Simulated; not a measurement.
# The Al-Cu system: small convex hull from a Python script

The task is a small convex hull, for the Al-Cu system.

All numbers are computed with an electronic-structure code through its Python package. Level of theory: DFT PBEsol, plane waves, PAW.

## 1. The system

AlCu3 Fm-3m: Symmetry: Fm-3m, No. 225, cubic system. Conventional cell: a = 5.776 Å, b = 5.776 Å, c = 5.776 Å, α = 90.00°, β = 90.00°, γ = 90.00°. Al (site symmetry m-3m) has 8 Cu at 2.50 Å as nearest neighbours. Cu (site symmetry m-3m) is surrounded by 8 Cu at 2.50 Å. Cu (site symmetry -43m) is surrounded by 4 Al at 2.50 Å and 4 Cu at 2.50 Å.

Al2Cu P4/mmm: Symmetry: P4/mmm, No. 123, tetragonal system. The conventional cell has a = 4.105 Å, b = 4.105 Å, c = 2.891 Å, α = 90.00°, β = 90.00°, γ = 90.00°. Around Al (site symmetry mmm) lie 4 Cu at 2.51 Å. Cu (site symmetry 4/mmm) is surrounded by 8 Al at 2.51 Å.

AlCu3 Pm-3m: The structure is cubic, space group Pm-3m (No. 221). The conventional cell has a = 3.637 Å, b = 3.637 Å, c = 3.637 Å, α = 90.00°, β = 90.00°, γ = 90.00°. Al (site symmetry m-3m) is surrounded by 12 Cu at 2.57 Å. Cu (site symmetry 4/mmm) is surrounded by 4 Al at 2.57 Å and 8 Cu at 2.57 Å.

Al Fm-3m: The structure is cubic, space group Fm-3m (No. 225). The conventional cell has a = 4.050 Å, b = 4.050 Å, c = 4.050 Å, α = 90.00°, β = 90.00°, γ = 90.00°. Al (site symmetry m-3m) is surrounded by 12 Al at 2.86 Å.

Cu Fm-3m: The structure is cubic, space group Fm-3m (No. 225). The conventional cell has a = 3.615 Å, b = 3.615 Å, c = 3.615 Å, α = 90.00°, β = 90.00°, γ = 90.00°. Cu (site symmetry m-3m) has 12 Cu at 2.56 Å as nearest neighbours.

No structure file is read: the coordinates are typed or built in the script.

## 2. The script

Input file alcu3.py:

```python
"""Stability of Al-Cu compounds against each other, after relaxing cells and atoms."""

from collections import Counter
import warnings

import dft as az
import numpy as np

PHASES = {
    "AlCu3 Fm-3m": (
        [(0.0, 2.88801, 2.88801), (2.88801, 0.0, 2.88801), (2.88801, 2.88801, 0.0)],
        [
            ("Al", (0.0, 0.0, 0.0)),
            ("Cu", (0.5, 0.5, 0.5)),
            ("Cu", (0.25, 0.25, 0.25)),
            ("Cu", (0.75, 0.75, 0.75)),
        ],
    ),
    "Al2Cu P4/mmm": (
        [(4.10518, 0.0, 0.0), (0.0, 4.10518, 0.0), (0.0, 0.0, 2.89131)],
        [
            ("Al", (0.5, 0.0, 0.5)),
            ("Al", (0.0, 0.5, 0.5)),
            ("Cu", (0.0, 0.0, 0.0)),
        ],
    ),
    "AlCu3 Pm-3m": (
        [(3.63738, 0.0, 0.0), (0.0, 3.63738, 0.0), (0.0, 0.0, 3.63738)],
        [
            ("Al", (0.0, 0.0, 0.0)),
            ("Cu", (0.5, 0.5, 0.0)),
            ("Cu", (0.5, 0.0, 0.5)),
            ("Cu", (0.0, 0.5, 0.5)),
        ],
    ),
    "Al": (
        [(0.0, 2.02481, 2.02481), (2.02481, 0.0, 2.02481), (2.02481, 2.02481, 0.0)],
        [
            ("Al", (0.0, 0.0, 0.0)),
        ],
    ),
    "Cu": (
        [(0.0, 1.8075, 1.8075), (1.8075, 0.0, 1.8075), (1.8075, 1.8075, 0.0)],
        [
            ("Cu", (0.0, 0.0, 0.0)),
        ],
    ),
}


def build(vectors, sites):
    crystal = az.Crystal(lattice=az.Lattice.of(vectors))
    for symbol, position in sites:
        crystal = crystal.atom(symbol, position)
    return crystal


def run_phase(name, crystal):
    calc = (
        crystal.calculation()
        .functional("PBEsol")
        .basis(630)
        .accuracy("medium")
        .kpoints(spacing=0.39)
        .occupations("gaussian", width=0.05)
    )
    calc = calc.relax(force_tolerance=0.01, max_steps=40, cell=True)
    return calc.run()


def counts(outcome):
    return Counter(site.symbol for site in outcome.lattice.sites)

def formation_energy(outcome, mu):
    n = counts(outcome)
    return (outcome.report["energy_sigma0_ev"] - sum(k * mu[element] for element, k in n.items())) / sum(n.values())

warnings.simplefilter("ignore", az.DeckWarning)

phases = {name: build(*cell) for name, cell in PHASES.items()}

done = {name: run_phase(name, crystal) for name, crystal in phases.items()}

# energy of one atom in its reference phase
references = {"Al": "Al", "Cu": "Cu"}
mu = {element: done[name].report["energy_sigma0_ev"] / len(done[name].lattice.sites) for element, name in references.items()}
points = sorted((counts(o)["Cu"] / len(o.lattice.sites), formation_energy(o, mu), name) for name, o in done.items())

# lower hull by a monotone chain
hull = []
for x, e, _ in points:
    while len(hull) > 1 and (hull[-1][0] - hull[-2][0]) * (e - hull[-2][1]) - (hull[-1][1] - hull[-2][1]) * (x - hull[-2][0]) <= 0:
        hull.pop()
    hull.append((x, e))
rows = [(name, x, e, e - np.interp(x, *zip(*hull))) for x, e, name in points]
print("| phase | x(Cu) | E_form (eV/atom) | above hull (eV/atom) |")
print("| --- | --- | --- | --- |")
for row in rows:
    print(f"| {row[0]} | {row[1]:.3f} | {row[2]:.4f} | {row[3]:.4f} |")
print("on the hull of these phases:", ", ".join(row[0] for row in rows if row[3] < 1e-6))
```

## 3. What the engine is handed

The engine receives this input (first run):

```yaml
crystal:
  lattice:
    - [0.0, 2.88801, 2.88801]
    - [2.88801, 0.0, 2.88801]
    - [2.88801, 2.88801, 0.0]
  atoms:
    - { symbol: Al, position: [0.0, 0.0, 0.0] }
    - { symbol: Cu, position: [0.5, 0.5, 0.5] }
    - { symbol: Cu, position: [0.25, 0.25, 0.25] }
    - { symbol: Cu, position: [0.75, 0.75, 0.75] }
accuracy: medium
basis:
  ecutwfc: 630.0
kpoints:
  mp_grid:
    kspacing: 0.39
hamiltonian:
  xc: pbesol
scf:
  occupations:
    method: gaussian
    width: 0.05
relax:
  f_tol: 0.01
  max_steps: 40
  cell: {}
```

## 4. Running it

The run is started by

```bash
$ python alcu3.py
```

Log:

```text
| phase | x(Cu) | E_form (eV/atom) | above hull (eV/atom) |
| --- | --- | --- | --- |
| Al | 0.000 | 0.0000 | 0.0000 |
| Al2Cu P4/mmm | 0.333 | -0.0018 | 0.0860 |
| AlCu3 Pm-3m | 0.750 | -0.1973 | 0.0000 |
| AlCu3 Fm-3m | 0.750 | -0.1783 | 0.0191 |
| Cu | 1.000 | 0.0000 | 0.0000 |
on the hull of these phases: Al, AlCu3 Pm-3m, Cu
```

It took 29 s on 1 thread of AMD EPYC 7R43 (Zen 3), shared host; peak memory 0.46 GiB.

## 5. Run by run

From the records of these 5 runs:

```csv
run,system,space group at the end,energy (eV/atom),from the elements (meV/atom),final volume (Å³/atom),SCF cycles in all,CPU time (s)
1,AlCu3 (4 atoms),Fm-3m,-5072.8820,-178.3,11.98,25,7
2,Al2Cu (3 atoms),P4/mmm,-2545.9784,-1.8,15.83,32,9.2
3,AlCu3 (4 atoms),Pm-3m,-5072.9010,-197.3,11.98,27,6
4,Al (1 atom),Fm-3m,-524.5950,0.0,16.06,18,1.4
5,Cu (1 atom),Fm-3m,-6588.7399,0.0,11.38,32,3.3
```

Energies are extrapolated to zero smearing width, as in the script. Totals carry meaning only in balanced differences at one level of theory.

## 6. The relaxation of run 1, step by step

The steps of the relaxation:

| step | E - E(step 1) (eV/cell) | largest force component (eV/Å) | pressure (GPa) | volume (Å³) |
| --- | --- | --- | --- | --- |
| 1 | 0.0000 | 0.0000 | -0.76 | 48.18 |
| 2 | -0.0005 | 0.0000 | -0.33 | 48.03 |
| 3 | -0.0006 | 0.0000 | 0.00 | 47.93 |
| 4 | -0.0006 | 0.0000 | 0.00 | 47.93 |

Step 1 is the start.

Lengths and angles in the start's conventional setting:

|  | before | after | change |
| --- | --- | --- | --- |
| a (Å) | 5.776 | 5.766 | -0.2 % |
| b (Å) | 5.776 | 5.766 | -0.2 % |
| c (Å) | 5.776 | 5.766 | -0.2 % |
| volume (Å³/atom) | 12.04 | 11.98 | -0.5 % |
| shortest distance (Å) | 2.501 | 2.497 | -0.2 % |
| space group (0.01 Å) | Fm-3m | Fm-3m | same |

The run keeps the 48 symmetry operations of the start, so it could not have lowered the symmetry.

## 7. Path of the relaxation of run 2

Step by step:

| step | energy from step 1 (eV/cell) | largest force component (eV/Å) | pressure (GPa) | volume (Å³) |
| --- | --- | --- | --- | --- |
| 1 | 0.0000 | 0.0000 | -2.39 | 48.73 |
| 2 | -0.0153 | 0.0000 | -0.67 | 47.81 |
| 3 | -0.0161 | 0.0000 | 0.03 | 47.49 |
| 4 | -0.0161 | 0.0000 | 0.00 | 47.50 |
| 5 | -0.0161 | 0.0000 | 0.00 | 47.50 |

Step 1 is the start.

|  | before | after | change |
| --- | --- | --- | --- |
| a (Å) | 4.105 | 4.043 | -1.5 % |
| b (Å) | 4.105 | 4.043 | -1.5 % |
| c (Å) | 2.891 | 2.906 | +0.5 % |
| volume (Å³/atom) | 16.24 | 15.83 | -2.5 % |
| shortest distance (Å) | 2.511 | 2.489 | -0.8 % |
| space group (0.01 Å) | P4/mmm | P4/mmm | same |

Forces and stress were held to the start's 16 operations: a distortion of lower symmetry was not tested.

## 8. Outcome

| quantity | value |
| --- | --- |
| on the hull of these phases | Al, AlCu3 Pm-3m, Cu |
| runs compared | 5 |
| energy of AlCu3 (run 1) from the elements | -178 meV/atom |
| energy of Al2Cu (run 2) from the elements | -2 meV/atom |
| energy of AlCu3 (run 3) from the elements | -197 meV/atom |

What this shows: Among these few phases the hull runs through Al, AlCu3 Pm-3m, Cu; other phases, not tried, may lie lower. AlCu3 lies 197 meV/atom below its elements, the most of the cells tried. In CPU time, run 2 cost about 6.8 times as much as run 4. In run 1, over 2 moves the cell shrank by 0.5 % in volume, and the space group stayed Fm-3m. In run 2, the volume shrank by 2.5 % over 3 moves, and the space group stayed P4/mmm. What to keep in mind:
- The settings weren't tested for convergence.
- The cells come from databases of deposited and of computed structures, and not all need be stable phases.
- Differences under about 15 meV an atom lie within the error of mesh and functional, so such verdicts may flip; only the cells listed enter the hull.
